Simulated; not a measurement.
# TiCH3 (doublet): one geometry, many settings, part 2 of 2

Gaussian basis; the settings change from run to run. Earlier steps stand in the parts before.

## 5. CCSD on ROHF/def2-SVP

Contents of in.yaml:

```yaml
crystal:
  periodic: [false, false, false]
  atoms:
    - {symbol: Ti, position_ang: [0.000000, 0.000119, 0.510737]}
    - {symbol: C, position_ang: [0.000001, 0.001372, -1.551684]}
    - {symbol: H, position_ang: [-0.893080, -0.523764, -1.912121]}
    - {symbol: H, position_ang: [0.000017, 1.025571, -1.940604]}
    - {symbol: H, position_ang: [0.893066, -0.523791, -1.912120]}
basis:
  gaussian: {orbitals: def2-SVP}
magnetization: {spin_polarized: false, initial_magnetization: 1}
correlation: {method: ccsd, electrons: outside_noble_gas, diis_vectors: 4}
```

On the command line:

```console
> dft run in.yaml --threads 1 --pin off --events-out ev --progress --plain --max-ram 2393MiB
```

Log:

```text
Functional definition: HF
  name "HF"
  cite "Fock, Z. Phys. 61, 126 (1930) doi:10.1007/BF01340294"
  parent pbe
  exchange = exact_x
  correlation = 0
654 factors; integrals over basis functions are off by at most 1.2e-3 eV
mean field evaluation 1: about -24152.1992 eV, gradient 3.6e1 eV
mean field evaluation 2: about -24152.2498 eV, gradient 3.6e1 eV
mean field evaluation 4: about -24156.5401 eV, gradient 9.8e0 eV
mean field evaluation 8: about -24157.0085 eV, gradient 9.7e-1 eV
mean field evaluation 16: about -24157.6999 eV, gradient 2.9e-1 eV
mean field evaluation 32: about -24158.4120 eV, gradient 1.8e-4 eV
mean field evaluation 64: about -24156.9116 eV, gradient 5.6e-1 eV
mean field evaluation 96: about -24157.7026 eV, gradient 6.2e-4 eV
mean field evaluation 128: about -24158.2983 eV, gradient 1.8e0 eV
mean field evaluation 160: about -24156.5709 eV, gradient 5.6e-2 eV
mean field evaluation 192: about -24158.4117 eV, gradient 1.7e-2 eV
mean field evaluation 224: about -24154.7270 eV, gradient 1.5e1 eV
mean field evaluation 256: about -24158.2908 eV, gradient 1.2e0 eV
mean field evaluation 288: about -24158.4092 eV, gradient 1.7e-1 eV
mean field evaluation 320: about -24156.8846 eV, gradient 3.2e0 eV
mean field evaluation 352: about -24157.3286 eV, gradient 3.0e0 eV
mean field evaluation 384: about -24157.2684 eV, gradient 1.0e1 eV
mean field evaluation 416: about -24158.4104 eV, gradient 8.5e-2 eV
mean field evaluation 448: about -24156.5710 eV, gradient 2.9e-3 eV
mean field evaluation 480: about -24157.8337 eV, gradient 7.1e-3 eV
mean field evaluation 512: about -24157.6481 eV, gradient 8.2e-1 eV
mean field evaluation 544: about -24155.6157 eV, gradient 7.8e-1 eV
mean field evaluation 576: about -24155.5926 eV, gradient 1.8e1 eV
mean field evaluation 608: about -24156.9031 eV, gradient 7.5e-2 eV
mean field evaluation 640: about -24154.9303 eV, gradient 2.0e0 eV
mean field evaluation 672: about -24157.6255 eV, gradient 5.1e-1 eV
mean field evaluation 704: about -24157.6688 eV, gradient 3.9e-1 eV
mean field evaluation 736: about -24156.8937 eV, gradient 2.5e-4 eV
mean field evaluation 768: about -24156.5747 eV, gradient 2.3e1 eV
mean field evaluation 800: about -24156.8803 eV, gradient 3.6e0 eV
mean field evaluation 832: about -24155.5453 eV, gradient 4.1e-1 eV
mean field evaluation 864: about -24155.5274 eV, gradient 4.5e-2 eV
mean field evaluation 896: about -24155.3829 eV, gradient 1.2e-1 eV
mean field evaluation 928: about -24155.5240 eV, gradient 9.2e-1 eV
mean field evaluation 960: about -24155.5971 eV, gradient 2.0e-1 eV
mean field evaluation 992: about -24155.5003 eV, gradient 9.6e-1 eV
mean field evaluation 1024: about -24155.5828 eV, gradient 2.2e-3 eV
mean field evaluation 1056: about -24155.6019 eV, gradient 3.3e-1 eV
mean field evaluation 1088: about -24155.3512 eV, gradient 1.4e0 eV
mean field evaluation 1120: about -24155.5828 eV, gradient 7.0e-2 eV
mean field evaluation 1152: about -24155.1990 eV, gradient 1.7e0 eV
mean field evaluation 1184: about -24153.9951 eV, gradient 1.2e0 eV
mean field evaluation 1216: about -24154.9414 eV, gradient 3.9e0 eV
mean field evaluation 1248: about -24155.2449 eV, gradient 4.8e-1 eV
mean field evaluation 1280: about -24156.9009 eV, gradient 1.5e-6 eV
mean field evaluation 1312: about -24158.4118 eV, gradient 4.6e-2 eV
mean field evaluation 1344: about -24157.7010 eV, gradient 2.5e-1 eV
mean field evaluation 1376: about -24158.4116 eV, gradient 3.0e-2 eV
mean field evaluation 1408: about -24157.7026 eV, gradient 3.0e-3 eV
mean field evaluation 1440: about -24155.5498 eV, gradient 1.5e0 eV
mean field evaluation 1472: about -24155.3855 eV, gradient 4.5e-1 eV
mean field evaluation 1504: about -24155.2126 eV, gradient 6.9e-2 eV
mean field evaluation 1536: about -24155.5319 eV, gradient 1.9e-1 eV
mean field evaluation 1568: about -24153.8421 eV, gradient 5.3e-1 eV
mean field evaluation 1600: about -24155.1142 eV, gradient 2.1e0 eV
mean field evaluation 1632: about -24153.3922 eV, gradient 1.9e1 eV
mean field evaluation 1664: about -24158.3777 eV, gradient 9.0e-1 eV
mean field evaluation 1696: about -24156.5698 eV, gradient 1.7e-1 eV
mean field evaluation 1728: about -24157.8297 eV, gradient 1.8e-3 eV
mean field evaluation 1760: about -24155.5241 eV, gradient 1.3e-3 eV
mean field evaluation 1792: about -24157.7034 eV, gradient 2.1e-3 eV
mean field evaluation 1824: about -24152.7060 eV, gradient 1.3e1 eV
mean field evaluation 1856: about -24154.6848 eV, gradient 1.2e1 eV
mean field evaluation 1888: about -24153.6018 eV, gradient 1.1e1 eV
mean field evaluation 1920: about -24155.5264 eV, gradient 4.3e-4 eV
mean field -24158.41196582 eV, -887.8052645840 hartree, gradient 5.7e-6 eV, S^2 0.750000; 34 other end points of the search recorded, 0 dependent functions left out
mean field evaluation 1952: about -24159.2582 eV, gradient 4.5e-4 eV
mean field evaluation 1984: about -24159.2287 eV, gradient 6.7e-1 eV
mean field evaluation 2016: about -24159.3430 eV, gradient 1.8e-5 eV
mean field evaluation 2048: about -24157.9476 eV, gradient 7.7e-1 eV
mean field evaluation 2080: about -24155.4359 eV, gradient 1.4e1 eV
mean field evaluation 2112: about -24159.3430 eV, gradient 1.1e-1 eV
mean field evaluation 2144: about -24159.2912 eV, gradient 2.5e-1 eV
mean field evaluation 2176: about -24158.7712 eV, gradient 3.9e-3 eV
mean field evaluation 2208: about -24158.8242 eV, gradient 1.0e-1 eV
mean field evaluation 2240: about -24154.5481 eV, gradient 2.4e1 eV
mean field evaluation 2272: about -24159.2362 eV, gradient 1.3e0 eV
mean field evaluation 2304: about -24159.3412 eV, gradient 6.1e-1 eV
mean field evaluation 2336: about -24159.6694 eV, gradient 5.4e-1 eV
mean field evaluation 2368: about -24157.8433 eV, gradient 3.1e-1 eV
determinant -24158.41196582 eV, -887.8052645840 hartree, with singles and doubles -24165.19756730 eV, -888.0546308389 hartree
determinant -24158.41167605 eV, -887.8052539353 hartree, with singles and doubles -24165.19739550 eV, -888.0546245256 hartree
determinant -24157.83368076 eV, -887.7840130002 hartree, with singles and doubles -24164.69379319 eV, -888.0361174819 hartree
determinant -24157.82974522 eV, -887.7838683715 hartree, with singles and doubles -24164.68904479 eV, -888.0359429814 hartree
determinant -24157.70339014 eV, -887.7792249083 hartree, with singles and doubles -24163.87760809 eV, -888.0061232328 hartree
determinant -24157.70334948 eV, -887.7792234139 hartree, with singles and doubles -24163.87759626 eV, -888.0061227980 hartree
determinant -24157.70262506 eV, -887.7791967920 hartree, with singles and doubles -24163.87735276 eV, -888.0061138497 hartree
determinant -24156.90091491 eV, -887.7497344873 hartree, with singles and doubles -24163.30070319 eV, -887.9849223687 hartree
determinant -24156.89367355 eV, -887.7494683724 hartree, with singles and doubles -24163.29779493 eV, -887.9848154921 hartree
determinant -24156.57098370 eV, -887.7376097392 hartree, with singles and doubles -24163.04696244 eV, -887.9755975683 hartree
determinant -24155.72149842 eV, -887.7063917306 hartree, with singles and doubles -24162.04684537 eV, -887.9388439439 hartree
determinant -24155.65149676 eV, -887.7038192172 hartree, with singles and doubles -24161.96123790 eV, -887.9356979271 hartree
determinant -24155.58277203 eV, -887.7012936301 hartree, with singles and doubles -24161.93463649 eV, -887.9347203433 hartree
determinant -24155.52638965 eV, -887.6992216159 hartree, with singles and doubles -24161.77080734 eV, -887.9286997334 hartree
determinant -24155.52410061 eV, -887.6991374951 hartree, with singles and doubles -24161.77034928 eV, -887.9286828999 hartree
determinant -24155.39563798 eV, -887.6944165806 hartree, with singles and doubles -24161.87217693 eV, -887.9324249972 hartree
determinant -24155.39543248 eV, -887.6944090287 hartree, with singles and doubles -24161.86381192 eV, -887.9321175886 hartree
determinant -24155.21457479 eV, -887.6877626309 hartree, with singles and doubles -24161.74518269 eV, -887.9277580447 hartree
determinant -24158.41196582 eV, -887.8052645840 hartree, with singles and doubles -24165.21729729 eV, -888.0553559030 hartree
determinant -24158.41167605 eV, -887.8052539353 hartree, with singles and doubles -24165.21718798 eV, -888.0553518857 hartree
determinant -24157.83368076 eV, -887.7840130002 hartree, with singles and doubles -24164.73226523 eV, -888.0375313035 hartree
determinant -24157.82974522 eV, -887.7838683715 hartree, with singles and doubles -24164.72746020 eV, -888.0373547217 hartree
unrestricted determinant -24159.34303967 eV, -887.8394809171 hartree, S^2 1.7560
10 core orbitals not correlated: weight in the atoms' cores, before any rotation towards them, 0.999 or more for the frozen orbitals, at most 0.000 for the correlated occupied ones
reference -24158.41196582 eV, -887.8052645840 hartree; 6, 5 occupied and 44, 45 virtual orbitals, 654 factors
second order -5.75478356 eV of doubles, -0.00841020 eV of singles
cycle   1  -6.80532977 eV  change    1.7e-6 eV  update   6.6e-6
Total energy: -24165.21729559 eV, -888.0553558403 hartree
```

Run time: 88 s. Hardware: 1 thread of Arm Neoverse V2, shared host.

From the report: correlation -6.8053 eV; T1 0.043; largest double amplitude 0.16.

## 6. The runs in one table

Where basis and cores are those of an earlier RCCSDT(Q)/def2-SVP run (-24165.5372 eV), and the records show the same count of frozen orbitals and kind of state, the miss against it is given; a blank cell means that this couldn't be shown.

| level | correlated | functions | energy (eV) | from RCCSDT(Q) (meV) | time |
| --- | --- | --- | --- | --- | --- |
| BCCD(T) on UHF/STO-3G | outside noble gas | 26 | -23916.3451 |  | 16 s |
| CISDT/STO-3G | outside noble gas | 26 | -23916.0245 |  | 3.3 s |
| CCSDT/6-31G (on B3LYP orbitals) | outside noble gas | 44 | -24165.2219 |  | 72 s |
| CCSD on ROHF/def2-SVP | outside noble gas | 60 | -24165.2173 | 319.9 | 88 s |

## 7. Summary of results

This closing draws on all 2 parts.

```
quantity                        value
    runs                            4
quickest          CISDT/STO-3G, 3.3 s
 slowest  CCSD on ROHF/def2-SVP, 88 s
```

**Reading.** Total energies in different bases, with other cores or another treatment of relativity can't be set against each other. CCSD on ROHF/def2-SVP took 27 times as long as CISDT/STO-3G; the jobs differ in more than the method.
